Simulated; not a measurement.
# Al2O3: scans of the energy surface, part 2 of 2

This session takes Al2O3 and sets out to break the symmetry and see whether a relaxation comes back.

DFT r2SCAN, scalar-relativistic, plane waves, PAW.

## 5. Breaking the symmetry

All atoms moved at random, sigma 0.1 Å a component, cell strained at random, sigma 0.03. Displacements in the unstrained cell, with the mean shift removed:

```
atom  ux (Å)  uy (Å)  uz (Å)
 Al1   0.212   0.178   0.066
 Al2  -0.114   0.022  -0.140
  O3  -0.036  -0.107  -0.114
  O4  -0.026  -0.048   0.114
  O5  -0.035  -0.044   0.073
```

Strain (xx, yy, zz, yz, xz, xy; engineering shear): (-0.0397, 0.0182, 0.0076, -0.0427, 0.0489, 0.0051).

## 6. The disturbed cell, one point

input.yaml reads:

```yaml
crystal:
  lattice:
    - [1.5852009365, 0.7629469808, 5.842007995]
    - [-1.2982343258, 0.7553462738, 5.7686069125]
    - [0.1369009, -1.8887458958, 5.8608640541]
  atoms:
    - { symbol: Al, position: [0.9155898174, 0.7743195299, 0.7423298629] }
    - { symbol: Al, position: [0.2646734695, 0.3408939643, 0.2903419827] }
    - { symbol: O, position: [0.9328098142, 0.9567128602, 1.0066503993] }
    - { symbol: O, position: [0.4064129427, 0.4240121362, 0.4428978853] }
    - { symbol: O, position: [0.1775129361, 0.2010604893, 0.2147788498] }
basis:
  ecutwfc: 500
kpoints:
  mp_grid: { grid: [12, 12, 12] }
hamiltonian:
  xc: r2scan
scf:
  occupations: { method: gaussian, width: 0.05 }
output:
  forces: true
  stress: true
  eigenvalues: true
```

Started as:

```sh
> dft run input.yaml --threads 1 --pin off --max-ram 2560MiB --backend cpu --events-out ev --progress --plain --runs-dir out
```

Output, shortened:

```text
Warning: RAYON_NUM_THREADS=1 ignored (pool sized by the plan → 1); use --threads N
[...]
Pseudopotentials: kind: paw
Pseudopotential: Al, paw, valence charge 3, recommended cutoff 500 eV (meta_gga), Al.paw
Pseudopotential: O, paw, valence charge 6, recommended cutoff 500 eV (meta_gga), O.paw
Functional definition: r2SCAN
[...]
Crystal: 5 atoms, lattice volume = 44.417 Å³
Basis set: ecut = 500 eV, 1139 PW (Γ), FFT grids on a1−a2, a2−a3, a2, exchange–correlation on 96×96×180 points (64 copies of the dense FFT grid, shifted against one another)
Bands: 17, of which v1, the nominal top of the filled ones, is band 12 counted from 1 (11 counted from 0)
Symmetry: 1 space group operations
Space group: P1 (ITA 1), of the structure as read, at distance tolerance 3.5e-5 Å
k-points: 868 of 1728 (time reversal used)
[...]
SCF converged after 7 iterations
Free energy (F): -2792.928061 eV
[...]
E sigma→0 (E₀):  -2792.928061 eV
Fermi energy:    10.028523 eV
[...]
--- Forces (eV/Å), atoms counted from 1 ---
  atom   1  Al    -3.45633170    -3.07872269     0.29867593
  atom   2  Al     4.34062811    -4.42797016     2.09524030
  atom   3  O     -4.46978041     5.15091473     1.85838285
  atom   4  O      3.39212088     1.36363422    -3.15333589
  atom   5  O      0.19336472     0.99228916    -1.09920936
[...]
--- Stress (GPa, compression-positive) ---
       53.041038      -6.148627     -16.438919
       -6.149109       3.500305       7.618902
      -16.438905       7.618915      20.940689
  P = ⅓ Tr σ = 25.8273 GPa (258.273 kbar)
--- Band table (eV; the first three rows and the last of 868) ---
  k-point 0: bands = ["-13.7639", "-11.7854", "-10.3139", "2.2041", "2.9265", "3.0659", "3.4198", "4.9719", "5.8086", "6.5702", "6.9647", "7.5154", "12.5417", "15.9898", "16.4252", "20.7920"]
[...]
```

Wall time 53 s (1 thread of Intel Xeon 6975P-C (Granite Rapids), shared host); peak memory 1.2 GiB.

## 7. Relaxing from there

input.yaml: that of step 6 with these lines changed.

```diff
@@ -23 +23,5 @@
   eigenvalues: true
+relax:
+  adjacent_minimum: "off"
+  f_tol: 0.01
+  max_steps: 80
```

Started as:

```sh
> dft run input.yaml --threads 1 --pin off --max-ram 2560MiB --backend cpu --events-out ev --progress --plain --runs-dir out
```

Output, shortened:

```text
Warning: output.stress: scf.convergence.dr2_threshold = 1e-7 eV (the SCF's general default) is looser than the 5e-10 eV advised for a printed stress (1e-10 eV for each atom of the cell: 5). What an SCF threshold leaves in a stress goes as its square root, and in the free energy as the [...]
Warning: RAYON_NUM_THREADS=1 ignored (pool sized by the plan → 1); use --threads N
[...]
[... 4 set-up lines as earlier in the session ...]
[...]
Crystal: 5 atoms, lattice volume = 44.417 Å³
Basis set: ecut = 500 eV, 1139 PW (Γ), FFT grids on a1−a2, a2−a3, a2, exchange–correlation on 96×96×180 points (64 copies of the dense FFT grid, shifted against one another)
Bands: 17, of which v1, the nominal top of the filled ones, is band 12 counted from 1 (11 counted from 0)
[... 1 set-up line as earlier in the session ...]
[...]
  atom   4  O     -0.00059658    -0.00045781     0.00124109
  atom   5  O     -0.00036972    -0.00001718    -0.00275647
[...]
--- Stress (GPa, compression-positive) ---
       13.685781      -0.198733      -6.088588
       -0.198651      -0.226156       7.623349
       -6.088568       7.623395      -0.480370
  P = ⅓ Tr σ = 4.3264 GPa (43.264 kbar)
--- Band table (eV; the first three rows and the last of 868) ---
  k-point 0: bands = ["-13.3815", "-11.5425", "-10.3280", "2.5105", "2.9379", "3.2519", "3.7482", "5.6281", "5.9419", "6.4484", "6.8306", "7.6941", "12.8134", "16.3327", "16.3723", "20.9800", "21.8256"]
[...]
--- Relaxed structure (6 steps of the walk, 6 accepted, 0 SCFs on fresh bases) ---
  F+E_penalty+E_count = -2794.61457266 eV   max|allowed force component| = 2.786e-3 eV/Å
  atoms:
    - { symbol: Al, position: [0.8076947198224574, 0.7971978800039317, 0.8155118472007891] }
    - { symbol: Al, position: [0.30386719722112665, 0.31402929394745516, 0.30263299482640066] }
    - { symbol: O, position: [0.9757364870391473, 0.9897985906376893, 0.950576092969529] }
    - { symbol: O, position: [0.41909118714414384, 0.3996469433365119, 0.43397494891885824] }
    - { symbol: O, position: [0.19060938867312444, 0.1963262719744121, 0.19430309608442306] }
```

Run time: 6.6 min. Hardware: 1 thread of Intel Xeon 6975P-C (Granite Rapids), shared host; peak memory 1.3 GiB.

Relaxation path:

| step | energy from step 1 (eV/cell) | largest force component (eV/Å) |
| --- | --- | --- |
| 1 | 0.0000 | 5.1510 |
| 2 | -0.8595 | 3.5361 |
| 3 | -1.6276 | 0.8421 |
| 4 | -1.6852 | 0.1023 |
| 5 | -1.6865 | 0.0133 |
| 6 | -1.6865 | 0.0028 |

Step 1 is the start.

## 8. Breaking the symmetry

Cell sheared at random, sigma 0.1, atoms nudged by 0.01 Å. Displacements in the unstrained cell, with the mean shift removed:

```
atom  ux (Å)  uy (Å)  uz (Å)
 Al1  -0.009   0.006  -0.001
 Al2   0.012  -0.008  -0.011
  O3   0.008  -0.010   0.001
  O4  -0.001   0.014   0.009
  O5  -0.009  -0.003   0.003
```

Strain (xx, yy, zz, yz, xz, xy; engineering shear): (0.0161, 0.0892, -0.1052, -0.1186, 0.0322, -0.1760).

## 9. The disturbed cell, one point

input.yaml reads:

```yaml
crystal:
  lattice:
    - [1.5423960395, 0.4692305136, 5.1445429802]
    - [-1.5086610801, 0.7334644248, 5.0961531326]
    - [0.2457007594, -2.2309962334, 5.2745618958]
  atoms:
    - { symbol: Al, position: [0.8048445083, 0.8110869531, 0.8046967794] }
    - { symbol: Al, position: [0.3084461772, 0.3006649703, 0.3090058625] }
    - { symbol: O, position: [0.9727974026, 0.9675065173, 0.9756693565] }
    - { symbol: O, position: [0.4207519566, 0.4215126779, 0.4128542639] }
    - { symbol: O, position: [0.1901589351, 0.1962278614, 0.1947727176] }
basis:
  ecutwfc: 500
kpoints:
  mp_grid: { grid: [12, 12, 12] }
hamiltonian:
  xc: r2scan
scf:
  occupations: { method: gaussian, width: 0.05 }
output:
  forces: true
  stress: true
  eigenvalues: true
```

Started as:

```sh
> dft run input.yaml --threads 1 --pin off --max-ram 2560MiB --backend cpu --events-out ev --progress --plain --runs-dir out
```

Output, shortened:

```text
Warning: RAYON_NUM_THREADS=1 ignored (pool sized by the plan → 1); use --threads N
[...]
[... 4 set-up lines as earlier in the session ...]
[...]
Crystal: 5 atoms, lattice volume = 44.213 Å³
Basis set: ecut = 500 eV, 1137 PW (Γ), FFT grids on a1−a3, −a1+a2, a2, exchange–correlation on 96×96×160 points (64 copies of the dense FFT grid, shifted against one another)
Bands: 17, of which v1, the nominal top of the filled ones, is band 12 counted from 1 (11 counted from 0)
[... 2 set-up lines as earlier in the session ...]
k-points: 868 of 1728 (time reversal used)
[...]
SCF converged after 8 iterations
Free energy (F): -2792.945150 eV
[...]
E sigma→0 (E₀):  -2792.945150 eV
Fermi energy:    10.096023 eV
[...]
--- Forces (eV/Å), atoms counted from 1 ---
  atom   1  Al     0.07955756    -0.13423471     0.62535167
  atom   2  Al    -2.25932961    -1.24198628    -0.02757670
  atom   3  O      3.75767436     2.10199533    -0.08392150
  atom   4  O     -1.68319742    -0.59541647     1.03597620
  atom   5  O      0.10530904    -0.13036608    -1.54982972
[...]
--- Stress (GPa, compression-positive) ---
       11.794896      19.854198       0.214183
       19.854082     -21.361394      21.029938
        0.214194      21.029930      43.956807
  P = ⅓ Tr σ = 11.4634 GPa (114.634 kbar)
--- Band table (eV; the first three rows and the last of 868) ---
  k-point 0: bands = ["-12.9664", "-10.5143", "-10.2956", "2.5177", "3.7322", "4.3470", "4.5805", "5.0165", "5.2377", "5.8244", "6.7989", "8.0556", "12.0447", "15.7484", "16.2411", "19.5021"]
[...]
```

Run time: 58 s. Hardware: 1 thread of Intel Xeon 6975P-C (Granite Rapids), shared host; peak memory 1.2 GiB.

## 10. Relaxing from there

input.yaml: that of step 9 with these lines changed.

```diff
@@ -23 +23,5 @@
   eigenvalues: true
+relax:
+  adjacent_minimum: "off"
+  f_tol: 0.01
+  max_steps: 80
```

Started as:

```sh
> dft run input.yaml --threads 1 --pin off --max-ram 2560MiB --backend cpu --events-out ev --progress --plain --runs-dir out
```

Output, shortened:

```text
Warning: output.stress: scf.convergence.dr2_threshold = 1e-7 eV (the SCF's general default) is looser than the 5e-10 eV advised for a printed stress (1e-10 eV for each atom of the cell: 5). What an SCF threshold leaves in a stress goes as its square root, and in the free energy as the [...]
Warning: RAYON_NUM_THREADS=1 ignored (pool sized by the plan → 1); use --threads N
[...]
[... 4 set-up lines as earlier in the session ...]
[...]
Crystal: 5 atoms, lattice volume = 44.213 Å³
Basis set: ecut = 500 eV, 1137 PW (Γ), FFT grids on a1−a3, −a1+a2, a2, exchange–correlation on 96×96×160 points (64 copies of the dense FFT grid, shifted against one another)
Bands: 17, of which v1, the nominal top of the filled ones, is band 12 counted from 1 (11 counted from 0)
[... 1 set-up line as earlier in the session ...]
[...]
  atom   4  O     -0.00044371     0.00026684     0.00091440
  atom   5  O      0.00047538    -0.00173693    -0.00264903
[...]
--- Stress (GPa, compression-positive) ---
        8.345051      -3.915169      -3.856749
       -3.915189     -10.702103      18.701636
       -3.856741      18.701644      31.737035
  P = ⅓ Tr σ = 9.7933 GPa (97.933 kbar)
--- Band table (eV; the first three rows and the last of 868) ---
  k-point 0: bands = ["-13.1258", "-10.7279", "-10.2203", "2.5264", "3.3191", "3.6569", "4.5010", "4.9506", "5.4280", "5.7053", "7.1773", "7.6837", "12.4728", "16.1871", "16.7088", "18.9476", "20.1023"]
[...]
--- Relaxed structure (7 steps of the walk, 7 accepted, 0 SCFs on fresh bases) ---
  F+E_penalty+E_count = -2793.61405085 eV   max|allowed force component| = 2.641e-3 eV/Å
  atoms:
    - { symbol: Al, position: [0.821598486647151, 0.7539678186334606, 0.8774327803370399] }
    - { symbol: Al, position: [0.33247647302084066, 0.3135588436131162, 0.27594357397304986] }
    - { symbol: O, position: [1.045624479653458, 0.9364008073714314, 0.9082214789710636] }
    - { symbol: O, position: [0.3311728164160486, 0.4934852251774382, 0.427207743208036] }
    - { symbol: O, position: [0.166126724062502, 0.19958628520455376, 0.20819340341081044] }
```

It took 7.7 min on 1 thread of Intel Xeon 6975P-C (Granite Rapids), shared host; peak memory 1.2 GiB.

The steps of the relaxation:

| step | E - E(step 1) (eV/cell) | largest force component (eV/Å) |
| --- | --- | --- |
| 1 | 0.0000 | 3.7575 |
| 2 | -0.3225 | 2.1808 |
| 3 | -0.6308 | 0.4155 |
| 4 | -0.6637 | 0.2167 |
| 5 | -0.6687 | 0.0409 |
| 6 | -0.6689 | 0.0026 |
| 7 | -0.6689 | 0.0026 |

Step 1 is the start.

## 11. What came out

This closing draws on all 2 parts.

| quantity | value |
| --- | --- |
| cost of the disturbance (symmetry broken, then relaxed, step 5) | 370.5 meV/atom |
| end of the relaxation, from the reference (symmetry broken, then relaxed, step 5) | +33.2 meV/atom |
| final space group (symmetry broken, then relaxed, step 5) | P1 (tolerance 0.05 Å; reference R3m) |
| cost of the disturbance (test of stability by relaxation, step 8) | 367.1 meV/atom |
| end of the relaxation, from the reference (test of stability by relaxation, step 8) | +233.4 meV/atom |
| final space group (test of stability by relaxation, step 8) | P1 (tolerance 0.05 Å; reference R3m) |

In words: Symmetry broken, then relaxed, step 5: it ends 33.2 meV/atom above the reference, since the strained cell was held fixed. Test of stability by relaxation, step 8: it ends 233.4 meV/atom above the reference, since the strained cell was held fixed.
